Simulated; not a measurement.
# NiI2: from the listed structure to its properties, part 2 of 3

This session takes NiI2 and sets out to relax cell and atoms and compute bands, density of states and charges.

DFT PBEsol, scalar-relativistic, plane waves, PAW. The steps go on from the part before.

### 4 The relaxation

The COD entry's cell or inner coordinates are ideal or old and differ from later refinements, so a difference from it is no clean test against experiment.

Contents of input.yaml:

```yaml
crystal:
  lattice:
    - [1.93745169, 1.1185882547, 6.5362863573]
    - [-1.93745169, 1.1185882547, 6.5362863573]
    - [0.0, -2.2371765095, 6.5362863573]
  atoms:
    - { symbol: Ni, position: [0.0, 0.0, 0.0], spin: 1.32 }
    - { symbol: I, position: [0.2578930348, 0.2578930348, 0.2578930348], spin: 0.25 }
    - { symbol: I, position: [0.7421069652, 0.7421069652, 0.7421069652], spin: 0.25 }
basis:
  ecutwfc: 420
kpoints:
  mp_grid: { grid: [12, 12, 12] }
hamiltonian:
  xc: pbesol
scf:
  occupations: { method: gaussian, width: 0.1 }
output:
  forces: true
  stress: true
  eigenvalues: true
  populations: true
  write_density: true
  write_potential: true
  elf: true
  volumetric_format: npy
magnetization:
  spin_polarized: true
relax:
  adjacent_minimum: "off"
  f_tol: 0.005
  max_steps: 80
  cell: { stress_tol: 0.05 }
```

The run is started by

```console
$ dft run input.yaml --threads 1 --pin off --max-ram 2560MiB --backend cpu --events-out ev --progress --plain --runs-dir out
```

Log:

```text
Warning: RAYON_NUM_THREADS=1 ignored (pool sized by the plan → 1); use --threads N
basis.fft_grid_basis auto: the FFT boxes are laid along the combinations [[1, -1, 0], [0, 1, 0], [0, -1, 1]] of the cell's own vectors, 3.875, 6.909 and 3.875 Å long. The dense box has 27×48×27 points. Along the cell's own vectors, as sized, it would have 48×48×48, 3.16 times as many. Of the 12 symmetry operations that the crystal satisfies within crystal.symmetry.tolerance (time reversal apart; of a slab, those that keep its plane) the dense box along the cell's own vectors carries 12, and the one as laid loses 8 of those. basis.fft_grid_basis: typed keeps the cell's own vectors: state it where this run's energies or levels are differenced outside the engine with another run's, or held beside a run that keeps those vectors. Those combinations have planes normal to reciprocal vector 3, as the cell's own vectors have. Each planar average written beside output.write_density, output.write_potential has a row for each plane of the box: 27. The volumetric files lie along those combinations, not along the cell's own vectors: a cube or XSF file states them, and fields.json those of NumPy files.
Engine: dft, x86_64-unknown-linux-gnu
Pseudopotentials: kind: paw
Pseudopotential: Ni, paw, valence charge 18, recommended cutoff 420 eV (normal), Ni.paw
Pseudopotential: I, paw, valence charge 17, recommended cutoff 420 eV (normal), I.paw
Functional definition: PBEsol
  exchange = pbesol_x
  correlation = pbesol_c
Crystal: 3 atoms, lattice volume = 84.993 Å³
Basis set: ecut = 420 eV, 1683 PW (Γ), FFT grids on a1−a2, a2, −a2+a3, exchange–correlation on 54×96×54 points (8 copies of the dense FFT grid, shifted against one another)
Bands: 33, of which v1, the nominal top of the filled ones, is band 26 counted from 1 (25 counted from 0)
Symmetry: 12 space group operations
Space group: R-3m (ITA 166), of the structure as read, at distance tolerance 4.4e-5 Å
Magnetic group: BNS 166.97 (UNI 1327), of the structure as read, at distance tolerance 4.4e-5 Å
k-points: 189 of 1728
Non-local potential: Ni, projectors of the file, l = 0: 3, l = 1: 2, l = 2: 3, l = 3: 1
Non-local potential: I, projectors of the file, l = 0: 2, l = 1: 2, l = 2: 2, l = 3: 2
PAW form: soft (Blöchl's): semilocal exchange-correlation on the pseudo side does not see the compensation charge
PAW frozen core: Ni, regenerated for the run's functional, and the local potential with it (the file was generated under x = pbe(κ = 0.804, μ = 0.2195149727645171), c = pbe(β = 0.06672455060314922))
PAW frozen core: I, regenerated for the run's functional, and the local potential with it (the file was generated under x = pbe(κ = 0.804, μ = 0.2195149727645171), c = pbe(β = 0.06672455060314922))
PAW one-centre angular grid: Ni, 590 points (default); XC on 64 Gauss nodes
PAW one-centre angular grid: I, 590 points (default); XC on 64 Gauss nodes
Initial density: superposition of atomic densities (chi_scale 0.1, normalization cell, long waves kept (reshape's long-wave potential 0.09 eV rms))
Starting moments: Σ|m| = 1.82 μB on 3 of 3 sites
Initial wavefunctions: pseudopotential atomic-orbital guess
Functional: x = pbesol(κ = 0.804, μ = 0.12345679012345678), c = pbesol(β = 0.046)
SCF iter   1: F=—  HF=-20669.012234 eV  |F-HF|=—  |Δ(HF+E_count)|=         —  Δρ=7.56e-2 (↑4.20e-2 ↓7.56e-2)  dr2=1.42e1  dr2_m=2.76e-1  M=1.554 μB ∫|m|=1.558 μB  β_m=0.30  ethr=3.10e-3  ⟨swp⟩=7.9  Hψ=57052  notcnv=0
Mixer restart at iter 1: flushing history
preconditioner: auto → Kerker (q_TF=auto, 2.514 Å⁻¹)  [metal: Δε(μ)=0.002 eV  Ē_g=9.959 eV  σ=0.100 eV  W_gap=0.01  n_scr=28 (ndim 8)  ℏωp=19.7 eV  f_vac=0.104  D(μ)=3.28/eV (n_scr^D=28)]
spin=Collinear: Kerker preconditioning applied to the charge; magnetization (m = ρ↑ − ρ↓) channel mixes plain (no charge-response kernel on spin).
SCF iter   2: F=—  HF=-20670.003868 eV  |F-HF|=—  |Δ(HF+E_count)|=   9.92e-1  Δρ=2.79e-2 (↑1.47e-2 ↓2.79e-2)  dr2=3.79e0  dr2_m=7.61e-2  M=1.692 μB ∫|m|=1.703 μB  β_m=0.36  ethr=3.10e-3  ⟨swp⟩=3.1  Hψ=29403  notcnv=0  defer=556
SCF iter   3: F=—  HF=-20670.056100 eV  |F-HF|=—  |Δ(HF+E_count)|=   5.22e-2  Δρ=2.17e-2 (↑1.06e-2 ↓2.17e-2)  dr2=2.54e0  dr2_m=3.62e-2  M=1.661 μB ∫|m|=1.686 μB  β_m=0.46  ethr=3.10e-3  ⟨swp⟩=2.8  Hψ=17952  notcnv=0  defer=563
SCF iter   4: F=—  HF=-20669.566811 eV  |F-HF|=—  |Δ(HF+E_count)|=   4.89e-1  Δρ=1.15e-2 (↑8.94e-3 ↓1.15e-2)  dr2=2.77e-1  dr2_m=3.70e-3  M=1.701 μB ∫|m|=1.758 μB  β_m=0.73  ethr=3.10e-3  ⟨swp⟩=3.5  Hψ=20512  notcnv=0  defer=564
SCF iter   5: F=—  HF=-20669.829822 eV  |F-HF|=—  |Δ(HF+E_count)|=         —  Δρ=1.49e-2 (↑5.14e-3 ↓1.49e-2)  dr2=1.06e-1  dr2_m=7.33e-2  M=1.897 μB ∫|m|=1.948 μB  β_m=0.73  ethr=5.33e-4  ⟨swp⟩=2.1  Hψ=19610  notcnv=0  defer=593
Mixer restart at iter 5: flushing history
SCF iter   6: F=—  HF=-20669.875000 eV  |F-HF|=—  |Δ(HF+E_count)|=   4.52e-2  Δρ=8.20e-3 (↑8.20e-3 ↓2.74e-3)  dr2=6.83e-2  dr2_m=7.70e-3  M=1.910 μB ∫|m|=1.966 μB  β_m=0.74  ethr=2.05e-4  ⟨swp⟩=2.1  Hψ=24231  notcnv=0  defer=593
SCF iter   7: F=—  HF=-20669.872898 eV  |F-HF|=—  |Δ(HF+E_count)|=   2.10e-3  Δρ=1.25e-2 (↑3.14e-3 ↓1.25e-2)  dr2=1.41e-1  dr2_m=1.89e-2  M=1.954 μB ∫|m|=2.013 μB  β_m=0.52  ethr=1.31e-4  ⟨swp⟩=2.0  Hψ=27380  notcnv=0  defer=594
SCF iter   8: F=—  HF=-20669.851684 eV  |F-HF|=—  |Δ(HF+E_count)|=   2.12e-2  Δρ=8.47e-4 (↑8.47e-4 ↓7.33e-4)  dr2=5.48e-3  dr2_m=3.67e-5  M=1.950 μB ∫|m|=2.012 μB  β_m=0.82  ethr=1.31e-4  ⟨swp⟩=2.0  Hψ=23974  notcnv=0  defer=594
SCF iter   9: F=—  HF=-20669.852295 eV  |F-HF|=—  |Δ(HF+E_count)|=   6.11e-4  Δρ=1.45e-3 (↑4.49e-4 ↓1.45e-3)  dr2=4.51e-3  dr2_m=2.39e-4  M=1.943 μB ∫|m|=2.006 μB  β_m=0.91  ethr=1.05e-5  ⟨swp⟩=1.8  Hψ=16527  notcnv=0  defer=592
SCF iter  10: F=—  HF=-20669.852395 eV  |F-HF|=—  |Δ(HF+E_count)|=   9.99e-5  Δρ=4.10e-4 (↑3.13e-4 ↓4.10e-4)  dr2=1.22e-3  dr2_m=2.48e-6  M=1.941 μB ∫|m|=2.003 μB  β_m=0.90  ethr=8.66e-6  ⟨swp⟩=1.7  Hψ=13595  notcnv=0  defer=592
SCF iter  11: F=—  HF=-20669.852376 eV  |F-HF|=—  |Δ(HF+E_count)|=   1.85e-5  Δρ=6.47e-4 (↑1.73e-4 ↓6.47e-4)  dr2=4.32e-4  dr2_m=4.60e-5  M=1.945 μB ∫|m|=2.008 μB  β_m=0.95  ethr=2.34e-6  ⟨swp⟩=2.0  Hψ=15816  notcnv=0  defer=592
SCF iter  12: F=—  HF=-20669.852381 eV  |F-HF|=—  |Δ(HF+E_count)|=   4.45e-6  Δρ=9.83e-5 (↑3.93e-5 ↓9.83e-5)  dr2=1.31e-5  dr2_m=8.16e-7  M=1.945 μB ∫|m|=2.008 μB  β_m=0.97  ethr=8.30e-7  ⟨swp⟩=2.0  Hψ=14906  notcnv=0  defer=592
SCF iter  13: F=—  HF=-20669.852382 eV  |F-HF|=—  |Δ(HF+E_count)|=   1.48e-6  Δρ=2.43e-5 (↑8.30e-6 ↓2.43e-5)  dr2=7.46e-7  dr2_m=7.07e-8  M=1.945 μB ∫|m|=2.008 μB  β_m=0.99  ethr=2.51e-8  ⟨swp⟩=2.0  Hψ=16115  notcnv=0  defer=592
SCF iter  14: F=—  HF=-20669.852383 eV  |F-HF|=—  |Δ(HF+E_count)|=   3.12e-7  Δρ=2.94e-6 (↑2.68e-6 ↓2.94e-6)  dr2=2.16e-8  dr2_m=5.07e-10  M=1.945 μB ∫|m|=2.008 μB  β_m=0.92  ethr=1.43e-9  ⟨swp⟩=2.0  Hψ=16385  notcnv=0  defer=592
SCF iter  15: F=-20669.852383 eV  HF=-20669.852383 eV  |F-HF|=8.08e-10  |Δ(HF+E_count)|=   2.36e-8  Δρ=1.04e-6 (↑8.50e-7 ↓1.04e-6)  dr2=2.31e-9  dr2_m=9.38e-11  M=1.945 μB ∫|m|=2.008 μB  ethr=4.16e-11  ⟨swp⟩=14.4  Hψ=95165  notcnv=0
SCF 1 converged in 15 iterations: F = -20669.852383 eV  dr2 = 2.31e-9
relax step   1: F+E_penalty+E_count = -20669.85238261 eV  Δ(F+E_penalty+E_count) = +0.000e0 eV  max|allowed force component| = 1.239e-2 eV/Å  Δτ_max = 0.0000 Å  P = -0.096 GPa  Ω = 84.993 Å³  (15 SCF iters, dr2 threshold 1.00e-7 eV, accepted)
[... 17 lines left out ...]
relax step   2: F+E_penalty+E_count = -20669.85278427 eV  Δ(F+E_penalty+E_count) = -4.017e-4 eV  max|allowed force component| = 4.581e-3 eV/Å  Δτ_max = 0.0044 Å  P = +0.068 GPa  Ω = 84.930 Å³  energy of the carried Pulay correction = +1.229e-5 eV  (9 SCF iters, dr2 threshold 8.04e-8 eV, accepted)
[... 13 lines left out ...]
relax step   3: F+E_penalty+E_count = -20669.85285978 eV  Δ(F+E_penalty+E_count) = -7.550e-5 eV  max|allowed force component| = 4.085e-3 eV/Å  Δτ_max = 0.0046 Å  P = +0.048 GPa  Ω = 85.220 Å³  energy of the carried Pulay correction = -4.436e-5 eV  (8 SCF iters, dr2 threshold 3.47e-8 eV, accepted)
[... 13 lines left out ...]
relax step   4: F+E_penalty+E_count = -20669.85285392 eV  Δ(F+E_penalty+E_count) = +5.855e-6 eV  max|allowed force component| = 2.091e-3 eV/Å  Δτ_max = 0.0030 Å  P = -0.000 GPa  Ω = 85.482 Å³  energy of the carried Pulay correction = -9.543e-5 eV  (9 SCF iters, dr2 threshold 1.11e-8 eV, accepted)
[... 18 lines left out ...]
relax step   5: F+E_penalty+E_count = -20669.85294484 eV  Δ(F+E_penalty+E_count) = -9.091e-5 eV  max|allowed force component| = 2.074e-3 eV/Å  Δτ_max = 0.0000 Å  P = -0.002 GPa  Ω = 85.482 Å³  stress off target by 2.67e-3 GPa  SCF on the basis re-selected at this cell (its energy is not comparable with the rows above)  (14 SCF iters)
basis re-selected at this cell: Δ(F+E_penalty+E_count) = -9.091e-5 eV, ΔP = -0.001 GPa vs the last step (what re-selecting the basis moved, of the pressure what is left beyond the Pulay correction that the steps carried, after the strain that the cell walked since its last selection, with what the two solves' SCF thresholds leave and, on support functions, any second-order correction that the steps lacked; it is no measure of the basis error at this ecutwfc). This SCF's stress stands 2.67e-3 GPa from its target on what of the cell is left free (relax.cell.stress_tol is 5.00e-2 GPa) and its largest allowed force component is 2.07e-3 eV/Å (relax.f_tol is 5.00e-3 eV/Å): within both
SCF converged after 14 iterations
Magnetization: 1.9421 μB (26.9711 up, 25.0289 down)
Absolute magnetization: 2.0065 μB (∫|ρ↑−ρ↓|, with the PAW one-centre terms)
Spin contamination: 0.0055 ħ² per cell (⟨S²⟩ above its minimum at these occupations)
Per-site moments (μB) at R_I (Å): [(1.193114958561536, 1.1053162535169134), (0.22357281923099268, 1.1053162535169134), (0.2235728192309931, 1.1053162535169143)]
Free energy (F): -20669.852945 eV
Harris-Foulkes:  -20669.852945 eV  (|F-HF|=4.04e-10)
Internal energy: -20669.848561 eV  (E = F + TS)
E sigma→0 (E₀):  -20669.850753 eV
Entropy (-TS):   -0.004384 eV (-1.461 meV/atom)
Fermi energy:    8.601745 eV
--- Per-component energies (eV) ---
  E_band       = -1149.651931
  E_kinetic    = 660.264678
  E_local      = -9658.712405  (includes V_loc(G=0)·N_el)
  E_nonlocal   = 466.182508
  E_hartree    = 4556.260136
  E_xc         = -337.027942
  E_vxc        = -363.849819  (∫ρ·V_xc dr)
  E_paw        = -11073.134257  (= ΣΔE_a)
  E_vpaw       = -1366.057593  (= ΣTr[D̂ρ^β])
  E_aug_tail   = 0.000496  (compensation charges beyond the density's cutoff)
  E_ewald      = -5284.703347
  E_core_change = 1.021573  (= ΣΔE_core)
  E_smearing   = -0.004384  (= −TS)
  E_closure    = 0.000000  (closes the sum)
  Σ components = -20669.852945   (vs F -20669.852945, Δ=0.00e0)
--- Forces (eV/Å), atoms counted from 1 ---
  atom   1  Ni     0.00000000     0.00000000    -0.00000000
  atom   2  I      0.00000000    -0.00000000     0.00207366
  atom   3  I     -0.00000000     0.00000000    -0.00207366
  max |Σ_I F_I| component: 4.34e-19 eV/Å
--- Stress (GPa, compression-positive) ---
       -0.000944      -0.000000       0.000000
       -0.000000      -0.000944       0.000000
        0.000000       0.000000      -0.002670
  P = ⅓ Tr σ = -0.0015 GPa (-0.015 kbar)
--- Band table (eV; the first three rows and the last of 378) ---
  k-point 0 ↑: bands = ["-95.1749", "-55.7492", "-55.6960", "-55.6960", "-36.6124", "-36.6124", "-36.6124", "-36.6124", "-36.5907", "-36.5907", "-36.5884", "-36.5884", "-36.5830", "-36.5823", "-5.6578", "-4.4592", "2.9791", "4.7164", "4.7164", "6.2399", "6.2399", "6.5598", "7.5498", "7.6171", "7.6171", "8.5806", "8.5806", "12.1728", "12.6671", "14.5862", "14.5862", "16.0380", "17.0369"]
[... 3 lines left out ...]
--- Relaxed structure (4 steps of the walk, 4 accepted, 1 SCFs on fresh bases) ---
  F+E_penalty+E_count = -20669.85294484 eV   max|allowed force component| = 2.074e-3 eV/Å   (the final SCF, on the basis selected at the relaxed cell)
  cell:  # Å, volume = 85.4817 Å³
    - [1.9332145142283546, 1.1161419201741967, 6.602714847222158]
    - [-1.9332145142283546, 1.1161419201741967, 6.602714847222158]
    - [-1.2424905508906318e-35, -2.2322838403989005, 6.602714847213621]
  atoms:
    - { symbol: Ni, position: [-1.5671445424787224e-31, -1.5672148682870806e-31, 3.134347133602623e-31] }
    - { symbol: I, position: [0.2585054484381524, 0.2585054484381524, 0.2585054484381523] }
    - { symbol: I, position: [0.7414945515618478, 0.7414945515618478, 0.741494551561848] }
--- Löwdin populations: 3 sites ---
  site symbol       q [e]    m [muB]
     0     Ni     17.3925     1.1245
     1      I     17.1677     0.4129
     2      I     17.1677     0.4129
  spilling = 0.005234 (of n_electrons = 52.000000)
```

Run time: 4.7 min. Hardware: 1 thread of Intel Xeon 6975P-C (Granite Rapids), shared host; peak memory 0.97 GiB.

The steps of the relaxation:

```csv
step,E - E(step 1) (eV/cell),largest force component (eV/Å),pressure (GPa),volume (Å³)
1,0.0000,0.0124,-0.10,84.99
2,-0.0004,0.0046,0.07,84.93
3,-0.0005,0.0041,0.05,85.22
4,-0.0005,0.0021,0.00,85.48
5,-0.0006,0.0021,0.00,85.48
```

Step 1 is the start. Step 5 repeats the geometry before it on a plane-wave basis chosen anew for that cell, so its energy need not be comparable with the rows above.

Lengths and angles in the start's conventional setting:

|  | before | after | change |
| --- | --- | --- | --- |
| a (Å) | 3.875 | 3.866 | -0.2 % |
| b (Å) | 3.875 | 3.866 | -0.2 % |
| c (Å) | 19.609 | 19.808 | +1.0 % |
| volume (Å³/atom) | 28.33 | 28.49 | +0.6 % |
| shortest distance (Å) | 2.682 | 2.680 | -0.1 % |
| space group (0.01 Å) | R-3m | R-3m | same |

The run keeps the 12 symmetry operations of the start, so it could not have lowered the symmetry.

Per atom:

```tsv
atom	moment in the atom's sphere (μB)	Löwdin electrons
Ni1	1.19	17.39
I2	0.22	17.17
I3	0.22	17.17
```

The Löwdin counts miss 0.27 of the 52 electrons, which the atomic orbitals do not span, so they are no charges.

The maps below are laid out on this run's own conventional cell (a, b, c = 3.866, 3.866, 19.808 Å).

Density in a lattice plane of the grid's cell (edges 3.87 and 19.81 Å, at 0.000 of the third edge), which holds Ni and I.

Ten even steps from ' ' (0.01 e/Å³) to '@' (60.75 e/Å³):
```
            
            
            
            
::          
            
            
            
            
            
            
            
            
            
::          
            
            
            
            
@@          
```
Columns run along the first of these edges and rows up along the second, over one cell in 6 and 20 even steps from the bottom left corner. Atoms in the plane (fractional): Ni at (0.00, 0.00), I at (1.00, 0.26), I at (1.00, 0.74).

ELF in the same plane.

Values, 12 rows by 6 columns:
```
0.09 0.24 0.66 0.67 0.66 0.24
0.31 0.12 0.03 0.04 0.03 0.12
0.42 0.52 0.65 0.09 0.65 0.52
0.40 0.26 0.16 0.15 0.16 0.26
0.02 0.19 0.66 0.69 0.66 0.20
0.01 0.01 0.03 0.04 0.03 0.01
0.02 0.20 0.66 0.69 0.66 0.19
0.40 0.26 0.16 0.15 0.16 0.26
0.42 0.52 0.65 0.09 0.65 0.52
0.31 0.12 0.03 0.04 0.03 0.12
0.09 0.24 0.66 0.67 0.66 0.24
0.73 0.30 0.15 0.13 0.15 0.30
```
Columns run along the first of these edges and rows up along the second, over one cell in 6 and 12 even steps from the bottom left corner. Atoms in the plane (fractional): Ni at (0.00, 0.00), I at (1.00, 0.26), I at (1.00, 0.74).

Both are smooth fields of the valence electrons: close to the nuclei they are not physical.

Spin density (up less down) in a lattice plane of the grid's cell (edges 3.87 and 19.81 Å, at 0.000 of the third edge), which holds Ni and I.

Values in e/Å³, 12 rows by 6 columns:
```
0.00 0.00 0.02 0.04 0.02 0.00
0.00 0.00 0.00 0.00 0.00 0.00
0.03 0.03 0.02 0.00 0.02 0.03
0.01 0.00 0.00 0.00 0.00 0.00
0.00 0.01 0.02 0.02 0.02 0.01
0.00 0.00 0.00 0.00 0.00 0.00
0.00 0.01 0.02 0.02 0.02 0.01
0.01 0.00 0.00 0.00 0.00 0.00
0.03 0.03 0.02 0.00 0.02 0.03
0.00 0.00 0.00 0.00 0.00 0.00
0.00 0.00 0.02 0.04 0.02 0.00
4.98 0.15 0.00 0.00 0.00 0.15
```
Columns run along the first of these edges and rows up along the second, over one cell in 6 and 12 even steps from the bottom left corner. Atoms in the plane (fractional): Ni at (0.00, 0.00), I at (1.00, 0.26), I at (1.00, 0.74).

Outside the cores ELF peaks at 0.80 beside I, off the lines to its neighbours, 1.3 Å from I; 0.71 on the I–Ni line, 1.2 Å from I.

[end of part 2 of 3]
